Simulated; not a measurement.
# WF+ (quintet): PBE, BLYP, r2SCAN, B97M-V, PBE0, B3LYP, wB97M-V, B2PLYP over vertical gaps between states, def2-QZVPP

Aim: run WF+ (quintet) with these functionals over vertical gaps between states, and hold them against the top wave-function level at the same points.

Method: def2-QZVPP, all electrons in the functionals, frozen cores in the correlation of double hybrids and RPA; program: unnamed code, Gaussian basis.

To be run: PBE, BLYP, r2SCAN, B97M-V, PBE0, B3LYP, wB97M-V, B2PLYP, at charge 1, quintet; charge 1, triplet; charge 1, septet.

## 1. What is computed

The geometry is a PBE0/def2-TZVP stationary point (not a proven minimum). No spin-orbit coupling is included. Elements past krypton take def2 core potentials.

2 atoms, charge 1, spin multiplicity 5.

Atoms are counted from 1 here; the program's logs count them from 0.

Bond lengths: W1–F2 1.786 Å.

No dispersion term is added; B97M-V, wB97M-V hold VV10 nonlocal correlation. B3LYP takes the VWN-RPA correlation.

The geometry shown and the zero of energy belong to the point charge 1, quintet. The yardstick, UCCSD(T), and other wave-function levels (R restricted, U unrestricted, valence and pair active spaces) come from earlier runs.

## 2. PBE, charge 1, quintet

File in.yaml:

```yaml
crystal:
  periodic: [false, false, false]
  atoms:
    - {symbol: W, position_ang: [0.000000, 0.000000, 0.000000]}
    - {symbol: F, position_ang: [0.000000, 0.000000, 1.786200]}
basis:
  gaussian: {orbitals: "def2-QZVPP.json"}
total_charge: 1
magnetization: {spin_polarized: true, initial_magnetization: 4}
hamiltonian: {xc: {name: PBE}}
output: {orbitals: {seedname: orbitals}}
```

The run is started by

```console
$ dft run in.yaml --threads 2 --pin off --events-out ev --progress --plain --max-ram 24576MiB --backend cuda --devices 0, --max-vram 18GiB
```

Output:

```text
Functional definition: PBE
  name "PBE"
  cite "Perdew, Burke & Ernzerhof, Phys. Rev. Lett. 77, 3865 (1996) doi:10.1103/PhysRevLett.77.3865"
  parent pbe
  parameter kappa = 0.804
  parameter beta = 0.06672455060314922
  exchange = pbe_x(kappa = kappa, mu = beta*pi^2/3)
  correlation = pbe_c(beta = beta)
606 factors; their error is unknown
mean field evaluation 1: about -4514.2638 eV, gradient 7.7e1 eV
mean field evaluation 2: about -4211.7011 eV, gradient 1.9e2 eV
mean field evaluation 4: about -4531.0559 eV, gradient 1.5e1 eV
mean field evaluation 8: about -4532.1040 eV, gradient 2.3e-1 eV
mean field evaluation 16: about -4532.1017 eV, gradient 2.7e-5 eV
mean field evaluation 32: about -4531.1556 eV, gradient 6.1e-5 eV
mean field evaluation 64: about -4531.1512 eV, gradient 7.2e-2 eV
mean field evaluation 96: about -4531.3133 eV, gradient 8.5e0 eV
mean field -4532.10171482 eV, -166.5516660506 hartree, gradient 2.7e-5 eV, S^2 6.009867; 10 other end points of the search recorded, 0 dependent functions left out
reference -4532.10175107 eV, -166.5516673831 hartree; 13, 9 occupied and 125, 129 virtual orbitals, 606 factors
Total energy: -4532.10175107 eV, -166.5516673831 hartree
```

It took 4.2 s on 1 × H100 (card shared with other runs) with 2 threads of AMD EPYC 7R13, shared host; peak host memory 0.79 GiB.

From the report: ⟨S²⟩ of the determinant 6.010 (pure quintet: 6.00).

## 3. PBE, charge 1, triplet

Edit in.yaml of step 2 so:

```diff
@@ -8,3 +8,3 @@
 total_charge: 1
-magnetization: {spin_polarized: true, initial_magnetization: 4}
+magnetization: {spin_polarized: true, initial_magnetization: 2}
 hamiltonian: {xc: {name: PBE}}
```

Same command.

Output, shortened:

```text
Functional definition: PBE
  name "PBE"
  cite "Perdew, Burke & Ernzerhof, Phys. Rev. Lett. 77, 3865 (1996) doi:10.1103/PhysRevLett.77.3865"
  parent pbe
[...]
606 factors; their error is unknown
[...]
mean field -4531.30618188 eV, -166.5224307545 hartree, gradient 3.4e-6 eV, S^2 2.971468; 25 other end points of the search recorded, 0 dependent functions left out
reference -4531.30621393 eV, -166.5224319323 hartree; 12, 10 occupied and 126, 128 virtual orbitals, 606 factors
Total energy: -4531.30621393 eV, -166.5224319323 hartree
```

It took 12 s on 1 × H100 (card shared with other runs) with 2 threads of AMD EPYC 7R13, shared host; peak host memory 0.82 GiB.

From the report: ⟨S²⟩ of the determinant 2.971 (pure triplet: 2.00). The determinant of PBE (⟨S²⟩ 2.97) is far from a pure spin state, so its energy mixes those of several spin states; that is harmless only where they are near-degenerate.

From charge 1, quintet: +76.8 kJ/mol.

## 4. PBE, charge 1, septet

Edit in.yaml of step 3 so:

```diff
@@ -8,3 +8,3 @@
 total_charge: 1
-magnetization: {spin_polarized: true, initial_magnetization: 2}
+magnetization: {spin_polarized: true, initial_magnetization: 6}
 hamiltonian: {xc: {name: PBE}}
```

Same command.

Output:

```text
Functional definition: PBE
  name "PBE"
  cite "Perdew, Burke & Ernzerhof, Phys. Rev. Lett. 77, 3865 (1996) doi:10.1103/PhysRevLett.77.3865"
  parent pbe
  parameter kappa = 0.804
  parameter beta = 0.06672455060314922
  exchange = pbe_x(kappa = kappa, mu = beta*pi^2/3)
  correlation = pbe_c(beta = beta)
606 factors; their error is unknown
mean field evaluation 1: about -4519.1726 eV, gradient 4.3e1 eV
mean field evaluation 2: about -4514.2113 eV, gradient 5.8e1 eV
mean field evaluation 4: about -4525.1303 eV, gradient 3.7e0 eV
mean field evaluation 8: about -4525.1813 eV, gradient 9.1e-2 eV
mean field evaluation 16: about -4524.0443 eV, gradient 1.3e1 eV
mean field evaluation 32: about -4524.4312 eV, gradient 1.6e0 eV
mean field -4525.18132221 eV, -166.2973463131 hartree, gradient 1.3e-5 eV, S^2 12.002332; 7 other end points of the search recorded, 0 dependent functions left out
reference -4525.18136353 eV, -166.2973478318 hartree; 14, 8 occupied and 124, 130 virtual orbitals, 606 factors
Total energy: -4525.18136353 eV, -166.2973478318 hartree
```

It took 3.8 s on 1 × H100 (card shared with other runs) with 2 threads of AMD EPYC 7R13, shared host; peak host memory 0.79 GiB.

From the report: ⟨S²⟩ of the determinant 12.002 (pure septet: 12.00).

From charge 1, quintet: +667.7 kJ/mol.

## 5. BLYP, charge 1, quintet

Edit in.yaml of step 4 so:

```diff
@@ -8,4 +8,3 @@
 total_charge: 1
-magnetization: {spin_polarized: true, initial_magnetization: 6}
-hamiltonian: {xc: {name: PBE}}
-output: {orbitals: {seedname: orbitals}}
+magnetization: {spin_polarized: true, initial_magnetization: 4}
+hamiltonian: {xc: {name: BLYP}}
```

The command is unchanged.

Output, shortened:

```text
Functional definition: BLYP
  name "BLYP"
  cite "Becke, Phys. Rev. A 38, 3098 (1988) doi:10.1103/PhysRevA.38.3098"
  cite "Lee, Yang & Parr, Phys. Rev. B 37, 785 (1988) doi:10.1103/PhysRevB.37.785"
[...]
606 factors; their error is unknown
[...]
mean field -4533.15826242 eV, -166.5904934591 hartree, gradient 3.9e-5 eV, S^2 6.005497; 10 other end points of the search recorded, 0 dependent functions left out
reference -4533.15849976 eV, -166.5905021810 hartree; 13, 9 occupied and 125, 129 virtual orbitals, 606 factors
Total energy: -4533.15849976 eV, -166.5905021810 hartree
```

Run time: 6 s. Hardware: 1 × H100 (card shared with other runs) with 2 threads of AMD EPYC 7R13, shared host; peak host memory 0.79 GiB.

From the report: ⟨S²⟩ of the determinant 6.005 (pure quintet: 6.00).

## 6. BLYP, charge 1, triplet

Edit in.yaml of step 5 so:

```diff
@@ -8,3 +8,3 @@
 total_charge: 1
-magnetization: {spin_polarized: true, initial_magnetization: 4}
+magnetization: {spin_polarized: true, initial_magnetization: 2}
 hamiltonian: {xc: {name: BLYP}}
```

Same command.

Output, shortened:

```text
Functional definition: BLYP
  name "BLYP"
  cite "Becke, Phys. Rev. A 38, 3098 (1988) doi:10.1103/PhysRevA.38.3098"
  cite "Lee, Yang & Parr, Phys. Rev. B 37, 785 (1988) doi:10.1103/PhysRevB.37.785"
[...]
606 factors; their error is unknown
[...]
mean field -4532.56667347 eV, -166.5687529659 hartree, gradient 1.8e-6 eV, S^2 2.953438; 26 other end points of the search recorded, 0 dependent functions left out
reference -4532.56690774 eV, -166.5687615754 hartree; 12, 10 occupied and 126, 128 virtual orbitals, 606 factors
Total energy: -4532.56690774 eV, -166.5687615754 hartree
```

It took 12 s on 1 × H100 (card shared with other runs) with 2 threads of AMD EPYC 7R13, shared host; peak host memory 0.8 GiB.

From the report: ⟨S²⟩ of the determinant 2.953 (pure triplet: 2.00). The determinant of BLYP (⟨S²⟩ 2.95) is far from a pure spin state, so its energy mixes those of several spin states; that is harmless only where they are near-degenerate.

From charge 1, quintet: +57.1 kJ/mol.

## 7. BLYP, charge 1, septet

Edit in.yaml of step 6 so:

```diff
@@ -8,3 +8,3 @@
 total_charge: 1
-magnetization: {spin_polarized: true, initial_magnetization: 2}
+magnetization: {spin_polarized: true, initial_magnetization: 6}
 hamiltonian: {xc: {name: BLYP}}
```

Launched as before.

Output:

```text
Functional definition: BLYP
  name "BLYP"
  cite "Becke, Phys. Rev. A 38, 3098 (1988) doi:10.1103/PhysRevA.38.3098"
  cite "Lee, Yang & Parr, Phys. Rev. B 37, 785 (1988) doi:10.1103/PhysRevB.37.785"
  parameter beta = 0.0042
  parameter a = 0.04918
  parameter b = 0.132
  parameter c = 0.2533
  parameter d = 0.349
  exchange = b88_x(beta = beta)
  correlation = lyp_c(a = a, b = b, c = c, d = d)
606 factors; their error is unknown
mean field evaluation 1: about -4519.6041 eV, gradient 4.5e1 eV
mean field evaluation 2: about -4513.2895 eV, gradient 6.3e1 eV
mean field evaluation 4: about -4525.9590 eV, gradient 3.9e0 eV
mean field evaluation 8: about -4526.0184 eV, gradient 9.1e-2 eV
mean field evaluation 16: about -4524.9438 eV, gradient 1.2e1 eV
mean field evaluation 32: about -4525.3058 eV, gradient 1.5e0 eV
mean field -4526.01842640 eV, -166.3281093246 hartree, gradient 9.6e-6 eV, S^2 12.001740; 7 other end points of the search recorded, 0 dependent functions left out
reference -4526.01867659 eV, -166.3281185191 hartree; 14, 8 occupied and 124, 130 virtual orbitals, 606 factors
Total energy: -4526.01867659 eV, -166.3281185191 hartree
```

Wall time 5.5 s (1 × H100 (card shared with other runs) with 2 threads of AMD EPYC 7R13, shared host); peak host memory 0.79 GiB.

From the report: ⟨S²⟩ of the determinant 12.002 (pure septet: 12.00).

From charge 1, quintet: +688.9 kJ/mol.

## 8. r2SCAN, charge 1, quintet

Edit in.yaml of step 7 so:

```diff
@@ -8,3 +8,3 @@
 total_charge: 1
-magnetization: {spin_polarized: true, initial_magnetization: 6}
-hamiltonian: {xc: {name: BLYP}}
+magnetization: {spin_polarized: true, initial_magnetization: 4}
+hamiltonian: {xc: {name: r2SCAN}}
```

Launched as before.

Output, shortened:

```text
Functional definition: r2SCAN
  name "r2SCAN"
  cite "Furness, Kaplan, Ning, Perdew & Sun, J. Phys. Chem. Lett. 11, 8208 (2020) doi:10.1021/acs.jpclett.0c02405"
  cite "Furness, Kaplan, Ning, Perdew & Sun, J. Phys. Chem. Lett. 11, 9248 (2020) doi:10.1021/acs.jpclett.0c03077"
  parent r2scan
[...]
606 factors; their error is unknown
[...]
mean field -4533.76784903 eV, -166.6128953535 hartree, gradient 5.5e-5 eV, S^2 6.013233; 12 other end points of the search recorded, 0 dependent functions left out
reference -4533.76785965 eV, -166.6128957439 hartree; 13, 9 occupied and 125, 129 virtual orbitals, 606 factors
Total energy: -4533.76785965 eV, -166.6128957439 hartree
```

It took 9.5 s on 1 × H100 (card shared with other runs) with 2 threads of AMD EPYC 7R13, shared host; peak host memory 0.81 GiB.

From the report: ⟨S²⟩ of the determinant 6.013 (pure quintet: 6.00).

## 9. r2SCAN, charge 1, triplet

Edit in.yaml of step 8 so:

```diff
@@ -8,3 +8,3 @@
 total_charge: 1
-magnetization: {spin_polarized: true, initial_magnetization: 4}
+magnetization: {spin_polarized: true, initial_magnetization: 2}
 hamiltonian: {xc: {name: r2SCAN}}
```

The command is unchanged.

Output, shortened:

```text
Functional definition: r2SCAN
  name "r2SCAN"
  cite "Furness, Kaplan, Ning, Perdew & Sun, J. Phys. Chem. Lett. 11, 8208 (2020) doi:10.1021/acs.jpclett.0c02405"
  cite "Furness, Kaplan, Ning, Perdew & Sun, J. Phys. Chem. Lett. 11, 9248 (2020) doi:10.1021/acs.jpclett.0c03077"
  parent r2scan
[...]
606 factors; their error is unknown
[...]
mean field -4532.94309646 eV, -166.5825862557 hartree, gradient 3.4e-6 eV, S^2 2.984594; 23 other end points of the search recorded, 0 dependent functions left out
reference -4532.94310685 eV, -166.5825866375 hartree; 12, 10 occupied and 126, 128 virtual orbitals, 606 factors
Total energy: -4532.94310685 eV, -166.5825866375 hartree
```

Run time: 11 s. Hardware: 1 × H100 (card shared with other runs) with 2 threads of AMD EPYC 7R13, shared host; peak host memory 0.84 GiB.

From the report: ⟨S²⟩ of the determinant 2.985 (pure triplet: 2.00). The determinant of r2SCAN (⟨S²⟩ 2.98) is far from a pure spin state, so its energy mixes those of several spin states; that is harmless only where they are near-degenerate.

From charge 1, quintet: +79.6 kJ/mol.

## 10. r2SCAN, charge 1, septet

Edit in.yaml of step 9 so:

```diff
@@ -8,3 +8,3 @@
 total_charge: 1
-magnetization: {spin_polarized: true, initial_magnetization: 2}
+magnetization: {spin_polarized: true, initial_magnetization: 6}
 hamiltonian: {xc: {name: r2SCAN}}
```

The command is unchanged.

Output:

```text
Functional definition: r2SCAN
  name "r2SCAN"
  cite "Furness, Kaplan, Ning, Perdew & Sun, J. Phys. Chem. Lett. 11, 8208 (2020) doi:10.1021/acs.jpclett.0c02405"
  cite "Furness, Kaplan, Ning, Perdew & Sun, J. Phys. Chem. Lett. 11, 9248 (2020) doi:10.1021/acs.jpclett.0c03077"
  parent r2scan
  parameter k0 = 0.174
  parameter k1 = 0.065
  parameter a1 = 4.9479
  exchange = r2scan_x(k0 = k0, k1 = k1, a1 = a1)
  correlation = r2scan_c
606 factors; their error is unknown
mean field evaluation 1: about -4522.3582 eV, gradient 3.9e1 eV
mean field evaluation 2: about -4522.0066 eV, gradient 4.2e1 eV
mean field evaluation 4: about -4527.2395 eV, gradient 2.4e0 eV
mean field evaluation 8: about -4527.2606 eV, gradient 1.6e-1 eV
mean field evaluation 16: about -4527.2606 eV, gradient 9.4e-6 eV
mean field -4527.26057360 eV, -166.3737573925 hartree, gradient 4.0e-6 eV, S^2 12.004818; 1 other end points of the search recorded, 0 dependent functions left out
reference -4527.26058544 eV, -166.3737578274 hartree; 14, 8 occupied and 124, 130 virtual orbitals, 606 factors
Total energy: -4527.26058544 eV, -166.3737578274 hartree
```

It took 5.5 s on 1 × H100 (card shared with other runs) with 2 threads of AMD EPYC 7R13, shared host; peak host memory 0.83 GiB.

From the report: ⟨S²⟩ of the determinant 12.005 (pure septet: 12.00).

From charge 1, quintet: +627.9 kJ/mol.

## 11. B97M-V, charge 1, quintet

Edit in.yaml of step 10 so:

```diff
@@ -8,3 +8,3 @@
 total_charge: 1
-magnetization: {spin_polarized: true, initial_magnetization: 6}
-hamiltonian: {xc: {name: r2SCAN}}
+magnetization: {spin_polarized: true, initial_magnetization: 4}
+hamiltonian: {xc: {name: B97M-V}}
```

The command is unchanged.

Output, shortened:

```text
Functional definition: B97M-V
  name "B97M-V"
  cite "Mardirossian & Head-Gordon, J. Chem. Phys. 142, 074111 (2015) doi:10.1063/1.4907719"
  cite "Becke, J. Chem. Phys. 107, 8554 (1997) doi:10.1063/1.475007"
  cite "Vydrov & Van Voorhis, J. Chem. Phys. 133, 244103 (2010) doi:10.1063/1.3521275"
  # Of w^i u^j: cxij and so on, Table III.
[...]
  gx(w, u) = cx00 + cx01*u + cx02*u^2 + (cx10 + cx11*u)*w
  gss(w, u) = css00 + css02*u^2 + css10*w + (css32*w^3 + css42*w^4)*u^2
  gos(w, u) = cos00 + cos01*u + cos03*u^3 + cos10*w + cos32*w^3*u^2
[...]
      + integral(e_c_pw_mod_opposite_spin*gos(b97_w_opposite, b97_u_opposite)) + vv10(b, c)
606 factors; their error is unknown
[...]
mean field -4532.64260833 eV, -166.5715435207 hartree, gradient 2.4e-5 eV, S^2 6.014250; 12 other end points of the search recorded, 0 dependent functions left out
reference -4532.64266068 eV, -166.5715454444 hartree; 13, 9 occupied and 125, 129 virtual orbitals, 606 factors
Total energy: -4532.64266068 eV, -166.5715454444 hartree
```

It took 12 s on 1 × H100 (card shared with other runs) with 2 threads of AMD EPYC 7R13, shared host; peak host memory 0.89 GiB.

From the report: ⟨S²⟩ of the determinant 6.014 (pure quintet: 6.00).

## 12. B97M-V, charge 1, triplet

Edit in.yaml of step 11 so:

```diff
@@ -8,3 +8,3 @@
 total_charge: 1
-magnetization: {spin_polarized: true, initial_magnetization: 4}
+magnetization: {spin_polarized: true, initial_magnetization: 2}
 hamiltonian: {xc: {name: B97M-V}}
```

Launched as before.

Output, shortened:

```text
Functional definition: B97M-V
  name "B97M-V"
  cite "Mardirossian & Head-Gordon, J. Chem. Phys. 142, 074111 (2015) doi:10.1063/1.4907719"
  cite "Becke, J. Chem. Phys. 107, 8554 (1997) doi:10.1063/1.475007"
  cite "Vydrov & Van Voorhis, J. Chem. Phys. 133, 244103 (2010) doi:10.1063/1.3521275"
  # Of w^i u^j: cxij and so on, Table III.
[...]
  gx(w, u) = cx00 + cx01*u + cx02*u^2 + (cx10 + cx11*u)*w
  gss(w, u) = css00 + css02*u^2 + css10*w + (css32*w^3 + css42*w^4)*u^2
  gos(w, u) = cos00 + cos01*u + cos03*u^3 + cos10*w + cos32*w^3*u^2
[...]
      + integral(e_c_pw_mod_opposite_spin*gos(b97_w_opposite, b97_u_opposite)) + vv10(b, c)
606 factors; their error is unknown
[...]
mean field -4531.61783211 eV, -166.5338836893 hartree, gradient 2.2e-6 eV, S^2 2.942245; 31 other end points of the search recorded, 0 dependent functions left out
reference -4531.61787960 eV, -166.5338854343 hartree; 12, 10 occupied and 126, 128 virtual orbitals, 606 factors
Total energy: -4531.61787960 eV, -166.5338854343 hartree
```

Run time: 22 s. Hardware: 1 × H100 (card shared with other runs) with 2 threads of AMD EPYC 7R13, shared host; peak host memory 0.9 GiB.

From the report: ⟨S²⟩ of the determinant 2.942 (pure triplet: 2.00). The determinant of B97M-V (⟨S²⟩ 2.94) is far from a pure spin state, so its energy mixes those of several spin states; that is harmless only where they are near-degenerate.

From charge 1, quintet: +98.9 kJ/mol.

## 13. B97M-V, charge 1, septet

Edit in.yaml of step 12 so:

```diff
@@ -8,3 +8,3 @@
 total_charge: 1
-magnetization: {spin_polarized: true, initial_magnetization: 2}
+magnetization: {spin_polarized: true, initial_magnetization: 6}
 hamiltonian: {xc: {name: B97M-V}}
```

Launched as before.

Output, shortened:

```text
Functional definition: B97M-V
  name "B97M-V"
  cite "Mardirossian & Head-Gordon, J. Chem. Phys. 142, 074111 (2015) doi:10.1063/1.4907719"
  cite "Becke, J. Chem. Phys. 107, 8554 (1997) doi:10.1063/1.475007"
  cite "Vydrov & Van Voorhis, J. Chem. Phys. 133, 244103 (2010) doi:10.1063/1.3521275"
  # Of w^i u^j: cxij and so on, Table III.
[...]
  gx(w, u) = cx00 + cx01*u + cx02*u^2 + (cx10 + cx11*u)*w
  gss(w, u) = css00 + css02*u^2 + css10*w + (css32*w^3 + css42*w^4)*u^2
  gos(w, u) = cos00 + cos01*u + cos03*u^3 + cos10*w + cos32*w^3*u^2
[...]
      + integral(e_c_pw_mod_opposite_spin*gos(b97_w_opposite, b97_u_opposite)) + vv10(b, c)
606 factors; their error is unknown
[...]
mean field -4526.13939662 eV, -166.3325548983 hartree, gradient 3.1e-5 eV, S^2 12.003759; 1 other end points of the search recorded, 0 dependent functions left out
reference -4526.13946035 eV, -166.3325572403 hartree; 14, 8 occupied and 124, 130 virtual orbitals, 606 factors
Total energy: -4526.13946035 eV, -166.3325572403 hartree
```

Wall time 8 s (1 × H100 (card shared with other runs) with 2 threads of AMD EPYC 7R13, shared host); peak host memory 0.87 GiB.

From the report: ⟨S²⟩ of the determinant 12.004 (pure septet: 12.00).

From charge 1, quintet: +627.5 kJ/mol.

## 14. PBE0, charge 1, quintet

Edit in.yaml of step 13 so:

```diff
@@ -8,3 +8,4 @@
 total_charge: 1
-magnetization: {spin_polarized: true, initial_magnetization: 6}
-hamiltonian: {xc: {name: B97M-V}}
+magnetization: {spin_polarized: true, initial_magnetization: 4}
+hamiltonian: {xc: {name: PBE0}}
+output: {orbitals: {seedname: orbitals}}
```

The command is unchanged.

Output:

```text
Functional definition: PBE0
  name "PBE0"
  cite "Adamo & Barone, J. Chem. Phys. 110, 6158 (1999) doi:10.1063/1.478522"
  cite "Perdew, Burke & Ernzerhof, Phys. Rev. Lett. 77, 3865 (1996) doi:10.1103/PhysRevLett.77.3865"
  parent pbe
  parameter a = 0.25
  parameter kappa = 0.804
  parameter beta = 0.06672455060314922
  exchange = (1 - a)*pbe_x(kappa = kappa, mu = beta*pi^2/3) + a*exact_x
  correlation = pbe_c(beta = beta)
661 factors; their error is unknown
mean field evaluation 1: about -4516.3760 eV, gradient 6.8e1 eV
mean field evaluation 2: about -4247.0074 eV, gradient 2.0e2 eV
mean field evaluation 4: about -4529.7704 eV, gradient 7.0e0 eV
mean field evaluation 8: about -4529.9743 eV, gradient 2.5e-2 eV
mean field evaluation 16: about -4529.9924 eV, gradient 9.2e-5 eV
mean field evaluation 32: about -4529.3901 eV, gradient 8.1e0 eV
mean field -4530.87510153 eV, -166.5065888438 hartree, gradient 2.2e-5 eV, S^2 6.009658; 6 other end points of the search recorded, 0 dependent functions left out
reference -4530.87512781 eV, -166.5065898096 hartree; 13, 9 occupied and 125, 129 virtual orbitals, 661 factors
Total energy: -4530.87512781 eV, -166.5065898096 hartree
```

Run time: 3.1 s. Hardware: 1 × H100 (card shared with other runs) with 2 threads of AMD EPYC 7R13, shared host; peak host memory 0.82 GiB.

From the report: ⟨S²⟩ of the determinant 6.010 (pure quintet: 6.00).

## 15. PBE0, charge 1, triplet

Edit in.yaml of step 14 so:

```diff
@@ -8,3 +8,3 @@
 total_charge: 1
-magnetization: {spin_polarized: true, initial_magnetization: 4}
+magnetization: {spin_polarized: true, initial_magnetization: 2}
 hamiltonian: {xc: {name: PBE0}}
```

Same command.

Output, shortened:

```text
Functional definition: PBE0
  name "PBE0"
  cite "Adamo & Barone, J. Chem. Phys. 110, 6158 (1999) doi:10.1063/1.478522"
  cite "Perdew, Burke & Ernzerhof, Phys. Rev. Lett. 77, 3865 (1996) doi:10.1103/PhysRevLett.77.3865"
  parent pbe
[...]
661 factors; their error is unknown
[...]
mean field -4529.99024476 eV, -166.4740709572 hartree, gradient 4.3e-6 eV, S^2 2.988983; 11 other end points of the search recorded, 0 dependent functions left out
reference -4529.99026807 eV, -166.4740718138 hartree; 12, 10 occupied and 126, 128 virtual orbitals, 661 factors
Total energy: -4529.99026807 eV, -166.4740718138 hartree
```

It took 4.5 s on 1 × H100 (card shared with other runs) with 2 threads of AMD EPYC 7R13, shared host; peak host memory 0.81 GiB.

From the report: ⟨S²⟩ of the determinant 2.989 (pure triplet: 2.00). The determinant of PBE0 (⟨S²⟩ 2.99) is far from a pure spin state, so its energy mixes those of several spin states; that is harmless only where they are near-degenerate.

From charge 1, quintet: +85.4 kJ/mol.

(Part 1 of 2 ends here.)
